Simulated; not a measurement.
**C18H14: a spread of methods and bases**

Aim: run C18H14 under a spread of inputs, and see what each costs and gives.

Program: an electronic-structure code, Gaussian basis. Level of theory: the settings change from run to run. These are calculated values, not measurements.

## 1. The molecule

The geometry comes from an earlier relaxation with r2SCAN-D4/def2-SVP; it is a stationary point, not always the lowest conformer.

SMILES `c1ccc(-c2ccc(-c3ccccc3)cc2)cc1`, 32 atoms, charge 0, spin multiplicity 1.

Atoms are counted from 1 here; the program's logs count them from 0.

Bond lengths: C1–C2 1.398 Å, C1–C18 1.399 Å, C1–H19 1.094 Å, C2–C3 1.396 Å, C2–H20 1.094 Å, C3–C4 1.408 Å, C3–H21 1.094 Å, C4–C5 1.480 Å, C4–C17 1.408 Å, C5–C6 1.408 Å, C5–C16 1.408 Å, C6–C7 1.393 Å, C6–H22 1.094 Å, C7–C8 1.408 Å, C7–H23 1.094 Å, C8–C9 1.480 Å, C8–C15 1.408 Å, C9–C10 1.408 Å and more. Angles: C2–C1–C18 119.5°, C2–C1–H19 120.3°, C18–C1–H19 120.3°, C1–C2–C3 120.3°, C1–C2–H20 120.1°, C3–C2–H20 119.6°, C2–C3–C4 120.9°, C2–C3–H21 119.6°, C4–C3–H21 119.4°, C3–C4–C5 120.9°, C3–C4–C17 118.1°, C5–C4–C17 120.9°, C4–C5–C6 121.2°, C4–C5–C16 121.2°, C6–C5–C16 117.6°, C5–C6–C7 121.2°, C5–C6–H22 119.5°, C7–C6–H22 119.3° and more.

## 2. wB97M-V/cc-pVTZ-DK

Options: density fitting with def2-universal-jkfit, a grid of angular degree 11, a point charge of 0.50 e beside it.

Input file in.yaml:

```yaml
crystal:
  periodic: [false, false, false]
  atoms:
    - {symbol: C, position_ang: [-5.729426, 0.032862, 0.084802]}
    - {symbol: C, position_ang: [-5.030270, 0.977796, -0.672879]}
    - {symbol: C, position_ang: [-3.634637, 0.970620, -0.693039]}
    - {symbol: C, position_ang: [-2.905205, 0.016825, 0.043138]}
    - {symbol: C, position_ang: [-1.425527, 0.008280, 0.021109]}
    - {symbol: C, position_ang: [-0.690290, 1.206502, -0.050798]}
    - {symbol: C, position_ang: [0.702416, 1.198588, -0.068448]}
    - {symbol: C, position_ang: [1.425508, -0.008220, -0.021111]}
    - {symbol: C, position_ang: [2.905198, -0.016774, -0.043001]}
    - {symbol: C, position_ang: [3.613503, -1.039778, -0.702936]}
    - {symbol: C, position_ang: [5.009121, -1.047024, -0.724275]}
    - {symbol: C, position_ang: [5.729412, -0.032966, -0.084990]}
    - {symbol: C, position_ang: [5.040104, 0.989064, 0.575465]}
    - {symbol: C, position_ang: [3.644476, 0.997973, 0.595346]}
    - {symbol: C, position_ang: [0.690222, -1.206605, 0.047739]}
    - {symbol: C, position_ang: [-0.702392, -1.198380, 0.071353]}
    - {symbol: C, position_ang: [-3.623363, -0.928808, 0.800611]}
    - {symbol: C, position_ang: [-5.018964, -0.919806, 0.822092]}
    - {symbol: H, position_ang: [-6.823107, 0.039071, 0.101042]}
    - {symbol: H, position_ang: [-5.576208, 1.721052, -1.261812]}
    - {symbol: H, position_ang: [-3.098585, 1.696165, -1.312173]}
    - {symbol: H, position_ang: [-1.221016, 2.162684, -0.073684]}
    - {symbol: H, position_ang: [1.242852, 2.146915, -0.139741]}
    - {symbol: H, position_ang: [3.060123, -1.822192, -1.230825]}
    - {symbol: H, position_ang: [5.538160, -1.845699, -1.253024]}
    - {symbol: H, position_ang: [6.823094, -0.039240, -0.101188]}
    - {symbol: H, position_ang: [5.593775, 1.781496, 1.088180]}
    - {symbol: H, position_ang: [3.115991, 1.786763, 1.138986]}
    - {symbol: H, position_ang: [1.221539, -2.161115, 0.103284]}
    - {symbol: H, position_ang: [-1.243275, -2.148330, 0.110399]}
    - {symbol: H, position_ang: [-3.077507, -1.660799, 1.403316]}
    - {symbol: H, position_ang: [-5.555730, -1.656899, 1.427052]}
basis:
  gaussian: {orbitals: cc-pVTZ-DK, fitting: {mean_field: def2-universal-jkfit}, final_grid: {core_spheres: 5, valence_spheres: 4, degree: 11}, point_charges: [{charge: 0.50, position_ang: [9.865, 0.468, -0.140]}]}
hamiltonian: {xc: {name: wB97M-V}}
output: {forces: true}
```

Launch:

```bash
$ dft run in.yaml --threads 2 --pin off --events-out ev --progress --plain --max-ram 32768MiB --backend cuda --devices 0, --max-vram 18GiB
```

Standard output:

```text
Functional definition: wB97M-V
  name "wB97M-V"
  cite "Mardirossian & Head-Gordon, J. Chem. Phys. 144, 214110 (2016) doi:10.1063/1.4952647"
  cite "Becke, J. Chem. Phys. 107, 8554 (1997) doi:10.1063/1.475007"
  cite "Vydrov & Van Voorhis, J. Chem. Phys. 133, 244103 (2010) doi:10.1063/1.3521275"
  # Of w^i u^j: cxij and so on, Table III.
  parameter omega = 0.3/bohr
  parameter cx = 0.15
  parameter cx01 = 1.007
  parameter cx10 = 0.259
  parameter css00 = 0.443
  parameter css04 = -1.437
  parameter css10 = -4.535
  parameter css20 = -3.390
  parameter css43 = 4.278
  parameter cos00 = 1.000
  parameter cos10 = 1.358
  parameter cos20 = 2.924
  parameter cos21 = -8.812
  parameter cos60 = -1.390
  parameter cos61 = 9.142
  parameter b = 6.0
  parameter c = 0.01
  gx(w, u) = 1 - cx + cx01*u + cx10*w
  gss(w, u) = css00 + css04*u^4 + css10*w + css20*w^2 + css43*w^4*u^3
  gos(w, u) = cos00 + cos10*w + (cos20 + cos21*u)*w^2 + (cos60 + cos61*u)*w^6
  exchange = spin_sum(e_x_unif_sr(omega)*gx(b97_w, b97_u_x)) + cx*exact_x_sr(omega) + exact_x_lr(omega)
  correlation = spin_sum(e_c_pw_mod_same_spin*gss(b97_w, b97_u_same))
      + integral(e_c_pw_mod_opposite_spin*gos(b97_w_opposite, b97_u_opposite)) + vv10(b, c)
1602 factors; integrals over basis functions are off by at most 9.0e-1 eV
1602 factors; integrals over basis functions are off by at most 1.0e-6 eV
mean field evaluation 1: about -18889.7761 eV, gradient 6.6e1 eV
mean field evaluation 2: about -18896.2285 eV, gradient 4.2e1 eV
mean field evaluation 4: about -18900.2811 eV, gradient 2.4e0 eV
mean field evaluation 8: about -18900.3413 eV, gradient 1.9e-1 eV
mean field evaluation 16: about -18900.3414 eV, gradient 1.3e-4 eV
mean field -18900.34144123 eV, -694.5747368535 hartree, gradient 4.5e-5 eV, S^2 0.000000; 0 other end points of the search recorded, 0 dependent functions left out
the calculation of the forces begins
reference -18900.34150294 eV, -694.5747391216 hartree; 61, 61 occupied and 675, 675 virtual orbitals, 1602 factors
Total energy: -18900.34150294 eV, -694.5747391216 hartree
Relativity: scalar
Atom 0 at    -5.729426     0.032862     0.084802 Å, force     0.177264    -0.000186     0.001625 eV/Å
Atom 1 at    -5.030270     0.977796    -0.672879 Å, force     0.046421    -0.173137     0.029844 eV/Å
Atom 2 at    -3.634637     0.970620    -0.693039 Å, force     0.008230    -0.247695     0.007420 eV/Å
Atom 3 at    -2.905205     0.016825     0.043138 Å, force    -0.708143     0.003581     0.008569 eV/Å
Atom 4 at    -1.425527     0.008280     0.021109 Å, force     0.554175    -0.003264    -0.008313 eV/Å
Atom 5 at    -0.690290     1.206502    -0.050798 Å, force     0.047101    -0.202104     0.062459 eV/Å
Atom 6 at     0.702416     1.198588    -0.068448 Å, force    -0.014873    -0.223175    -0.035824 eV/Å
Atom 7 at     1.425508    -0.008220    -0.021111 Å, force    -0.604267     0.004543     0.008814 eV/Å
Atom 8 at     2.905198    -0.016774    -0.043001 Å, force     0.636861    -0.001984    -0.009295 eV/Å
Atom 9 at     3.613503    -1.039778    -0.702936 Å, force     0.038818     0.249005    -0.028841 eV/Å
Atom 10 at     5.009121    -1.047024    -0.724275 Å, force     0.005351     0.149644     0.002848 eV/Å
Atom 11 at     5.729412    -0.032966    -0.084990 Å, force    -0.345651     0.017401     0.007828 eV/Å
Atom 12 at     5.040104     0.989064     0.575465 Å, force    -0.005145    -0.162807    -0.022164 eV/Å
Atom 13 at     3.644476     0.997973     0.595346 Å, force     0.030434    -0.241408     0.034246 eV/Å
Atom 14 at     0.690222    -1.206605     0.047739 Å, force    -0.009778     0.222261     0.036948 eV/Å
Atom 15 at    -0.702392    -1.198380     0.071353 Å, force     0.047433     0.202144    -0.062914 eV/Å
Atom 16 at    -3.623363    -0.928808     0.800611 Å, force     0.010241     0.249357    -0.005468 eV/Å
Atom 17 at    -5.018964    -0.919806     0.822092 Å, force     0.046542     0.169804    -0.036192 eV/Å
Atom 18 at    -6.823107     0.039071     0.101042 Å, force     0.414953    -0.002264    -0.006453 eV/Å
Atom 19 at    -5.576208     1.721052    -1.261812 Å, force     0.215661    -0.303857     0.260652 eV/Å
Atom 20 at    -3.098585     1.696165    -1.312173 Å, force    -0.189665    -0.288268     0.293772 eV/Å
Atom 21 at    -1.221016     2.162684    -0.073684 Å, force     0.205935    -0.340195     0.009313 eV/Å
Atom 22 at     1.242852     2.146915    -0.139741 Å, force    -0.213649    -0.319008     0.019847 eV/Å
Atom 23 at     3.060123    -1.822192    -1.230825 Å, force     0.207372     0.327958     0.268850 eV/Å
Atom 24 at     5.538160    -1.845699    -1.253024 Å, force    -0.219932     0.310159     0.226368 eV/Å
Atom 25 at     6.823094    -0.039240    -0.101188 Å, force    -0.352360    -0.018582     0.005082 eV/Å
Atom 26 at     5.593775     1.781496     1.088180 Å, force    -0.234875    -0.300806    -0.210077 eV/Å
Atom 27 at     3.115991     1.786763     1.138986 Å, force     0.193446    -0.331094    -0.272482 eV/Å
Atom 28 at     1.221539    -2.161115     0.103284 Å, force    -0.210565     0.321854    -0.013872 eV/Å
Atom 29 at    -1.243275    -2.148330     0.110399 Å, force     0.210438     0.337712    -0.016327 eV/Å
Atom 30 at    -3.077507    -1.660799     1.403316 Å, force    -0.194909     0.290678    -0.286425 eV/Å
Atom 31 at    -5.555730    -1.656899     1.427052 Å, force     0.212153     0.302109    -0.267899 eV/Å
Dipole moment:    -0.424667    -0.015923     0.002626 e Å
```

It took 16 s on 1 × H100 (card shared with other runs) with 2 threads of AMD EPYC 7R13, shared host; peak host memory 1.3 GiB.

Largest force 0.708 eV/Å, dipole 2.04 D.

## 3. wB97/ANO-RCC-VTZP

Set apart from the defaults: atoms shaken by 0.15 Å, density fitting with def2-universal-jkfit, a grid of angular degree 11.

Input file in.yaml:

```yaml
crystal:
  periodic: [false, false, false]
  atoms:
    - {symbol: C, position_ang: [-5.497803, 0.005177, -0.147194]}
    - {symbol: C, position_ang: [-5.081848, 0.887691, -0.833656]}
    - {symbol: C, position_ang: [-3.856936, 1.076044, -0.579623]}
    - {symbol: C, position_ang: [-2.605920, 0.105892, 0.131813]}
    - {symbol: C, position_ang: [-1.440111, 0.138780, -0.198462]}
    - {symbol: C, position_ang: [-0.643153, 1.373871, 0.019015]}
    - {symbol: C, position_ang: [0.700364, 1.249982, 0.225825]}
    - {symbol: C, position_ang: [1.313080, 0.261784, -0.020747]}
    - {symbol: C, position_ang: [2.947057, -0.172395, -0.051594]}
    - {symbol: C, position_ang: [3.661580, -1.253199, -0.629964]}
    - {symbol: C, position_ang: [4.943350, -1.095493, -0.934526]}
    - {symbol: C, position_ang: [5.508598, 0.148843, -0.218913]}
    - {symbol: C, position_ang: [5.068334, 1.217381, 0.631838]}
    - {symbol: C, position_ang: [3.793318, 1.099182, 0.513132]}
    - {symbol: C, position_ang: [0.568298, -1.270094, 0.051033]}
    - {symbol: C, position_ang: [-0.842980, -1.246998, -0.030276]}
    - {symbol: C, position_ang: [-3.716300, -0.901224, 0.524383]}
    - {symbol: C, position_ang: [-5.301559, -0.736141, 0.810158]}
    - {symbol: H, position_ang: [-6.982658, 0.276825, 0.337690]}
    - {symbol: H, position_ang: [-5.516224, 1.935648, -1.405682]}
    - {symbol: H, position_ang: [-3.311039, 1.872681, -1.165882]}
    - {symbol: H, position_ang: [-1.078872, 2.061167, 0.063884]}
    - {symbol: H, position_ang: [1.113156, 2.159649, -0.314613]}
    - {symbol: H, position_ang: [3.125850, -1.932852, -1.278971]}
    - {symbol: H, position_ang: [5.481222, -1.877830, -1.352083]}
    - {symbol: H, position_ang: [6.752400, -0.130947, -0.377865]}
    - {symbol: H, position_ang: [5.322728, 1.838176, 1.299685]}
    - {symbol: H, position_ang: [2.899076, 1.847811, 1.122355]}
    - {symbol: H, position_ang: [1.123341, -2.492192, 0.136025]}
    - {symbol: H, position_ang: [-1.345101, -2.085006, 0.294896]}
    - {symbol: H, position_ang: [-2.681913, -1.403784, 1.343624]}
    - {symbol: H, position_ang: [-5.494661, -1.465391, 1.281059]}
basis:
  gaussian: {orbitals: ANO-RCC-VTZP, fitting: {mean_field: def2-universal-jkfit}, final_grid: {core_spheres: 5, valence_spheres: 4, degree: 11}}
hamiltonian: {xc: {name: wB97}}
scf: {omitted_lower_state_checks: [starts]}
```

The command is unchanged.

Standard output, shortened:

```text
Functional definition: wB97
  name "wB97"
  cite "Chai & Head-Gordon, J. Chem. Phys. 128, 084106 (2008) doi:10.1063/1.2834918"
  cite "Becke, J. Chem. Phys. 107, 8554 (1997) doi:10.1063/1.475007"
[...]
  # The coefficients of nought are those of the uniform gas.
[...]
      + integral(e_c_pw_opposite_spin*poly(b97_u_opposite, 1, cos1, cos2, cos3, cos4))
[...]
1602 factors; integrals over basis functions are off by at most 5.8e-1 eV
1602 factors; integrals over basis functions are off by at most 1.7e-3 eV
[...]
mean field -18874.99097263 eV, -693.6431243158 hartree, gradient 4.2e-5 eV, S^2 0.000000; 0 other end points of the search recorded, 0 dependent functions left out
reference -18874.99093912 eV, -693.6431230843 hartree; 61, 61 occupied and 675, 675 virtual orbitals, 1602 factors
Total energy: -18874.99093912 eV, -693.6431230843 hartree
Relativity: scalar
Checks for a lower state left out: starts
```

Wall time 26 s (1 × H100 (card shared with other runs) with 2 threads of AMD EPYC 7R13, shared host); peak host memory 1.4 GiB.

## 4. r2SCAN/aug-cc-pVDZ

Set apart from the defaults: density fitting with def2-universal-jkfit, D3(BJ) with three-body dispersion.

Input file in.yaml:

```yaml
crystal:
  periodic: [false, false, false]
  atoms:
    - {symbol: C, position_ang: [-5.729426, 0.032862, 0.084802]}
    - {symbol: C, position_ang: [-5.030270, 0.977796, -0.672879]}
    - {symbol: C, position_ang: [-3.634637, 0.970620, -0.693039]}
    - {symbol: C, position_ang: [-2.905205, 0.016825, 0.043138]}
    - {symbol: C, position_ang: [-1.425527, 0.008280, 0.021109]}
    - {symbol: C, position_ang: [-0.690290, 1.206502, -0.050798]}
    - {symbol: C, position_ang: [0.702416, 1.198588, -0.068448]}
    - {symbol: C, position_ang: [1.425508, -0.008220, -0.021111]}
    - {symbol: C, position_ang: [2.905198, -0.016774, -0.043001]}
    - {symbol: C, position_ang: [3.613503, -1.039778, -0.702936]}
    - {symbol: C, position_ang: [5.009121, -1.047024, -0.724275]}
    - {symbol: C, position_ang: [5.729412, -0.032966, -0.084990]}
    - {symbol: C, position_ang: [5.040104, 0.989064, 0.575465]}
    - {symbol: C, position_ang: [3.644476, 0.997973, 0.595346]}
    - {symbol: C, position_ang: [0.690222, -1.206605, 0.047739]}
    - {symbol: C, position_ang: [-0.702392, -1.198380, 0.071353]}
    - {symbol: C, position_ang: [-3.623363, -0.928808, 0.800611]}
    - {symbol: C, position_ang: [-5.018964, -0.919806, 0.822092]}
    - {symbol: H, position_ang: [-6.823107, 0.039071, 0.101042]}
    - {symbol: H, position_ang: [-5.576208, 1.721052, -1.261812]}
    - {symbol: H, position_ang: [-3.098585, 1.696165, -1.312173]}
    - {symbol: H, position_ang: [-1.221016, 2.162684, -0.073684]}
    - {symbol: H, position_ang: [1.242852, 2.146915, -0.139741]}
    - {symbol: H, position_ang: [3.060123, -1.822192, -1.230825]}
    - {symbol: H, position_ang: [5.538160, -1.845699, -1.253024]}
    - {symbol: H, position_ang: [6.823094, -0.039240, -0.101188]}
    - {symbol: H, position_ang: [5.593775, 1.781496, 1.088180]}
    - {symbol: H, position_ang: [3.115991, 1.786763, 1.138986]}
    - {symbol: H, position_ang: [1.221539, -2.161115, 0.103284]}
    - {symbol: H, position_ang: [-1.243275, -2.148330, 0.110399]}
    - {symbol: H, position_ang: [-3.077507, -1.660799, 1.403316]}
    - {symbol: H, position_ang: [-5.555730, -1.656899, 1.427052]}
basis:
  gaussian: {orbitals: aug-cc-pVDZ, fitting: {mean_field: def2-universal-jkfit}}
hamiltonian: {xc: {name: r2SCAN}, dispersion: d3bjatm}
scf: {omitted_lower_state_checks: [starts]}
output: {forces: true}
```

The command is unchanged.

Standard output, shortened:

```text
Functional definition: r2SCAN
  name "r2SCAN"
  cite "Furness, Kaplan, Ning, Perdew & Sun, J. Phys. Chem. Lett. 11, 8208 (2020) doi:10.1021/acs.jpclett.0c02405"
  cite "Furness, Kaplan, Ning, Perdew & Sun, J. Phys. Chem. Lett. 11, 9248 (2020) doi:10.1021/acs.jpclett.0c03077"
  parent r2scan
[...]
1602 factors; integrals over basis functions are off by at most 2.2e-1 eV
[...]
mean field -18885.76603336 eV, -694.0391004940 hartree, gradient 6.3e-5 eV, S^2 0.000000; 0 other end points of the search recorded, 0 dependent functions left out
[...]
reference -18885.76610215 eV, -694.0391030221 hartree; 61, 61 occupied and 479, 479 virtual orbitals, 1602 factors
Total energy: -18886.12429118 eV, -694.0522662260 hartree
Atom 0 at    -5.729426     0.032862     0.084802 Å, force    -0.090027     0.001256     0.005168 eV/Å
[...]
Atom 23 at     3.060123    -1.822192    -1.230825 Å, force     0.047462     0.060713     0.039369 eV/Å
Atom 24 at     5.538160    -1.845699    -1.253024 Å, force    -0.035835     0.059592     0.040907 eV/Å
Atom 25 at     6.823094    -0.039240    -0.101188 Å, force    -0.077073     0.000339     0.001058 eV/Å
Atom 26 at     5.593775     1.781496     1.088180 Å, force    -0.038137    -0.059405    -0.040309 eV/Å
Atom 27 at     3.115991     1.786763     1.138986 Å, force     0.045537    -0.061268    -0.039603 eV/Å
Atom 28 at     1.221539    -2.161115     0.103284 Å, force    -0.043632     0.068074     0.000211 eV/Å
Atom 29 at    -1.243275    -2.148330     0.110399 Å, force     0.044057     0.067598    -0.007407 eV/Å
Atom 30 at    -3.077507    -1.660799     1.403316 Å, force    -0.046873     0.057082    -0.043821 eV/Å
Atom 31 at    -5.555730    -1.656899     1.427052 Å, force     0.036970     0.055371    -0.047294 eV/Å
Dipole moment:     0.000013    -0.000016    -0.000037 e Å
Checks for a lower state left out: starts
```

It took 8.5 s on 1 × H100 (card shared with other runs) with 2 threads of AMD EPYC 7R13, shared host.

Largest force 0.091 eV/Å, dipole 0.00 D.

[end of part 1 of 2]
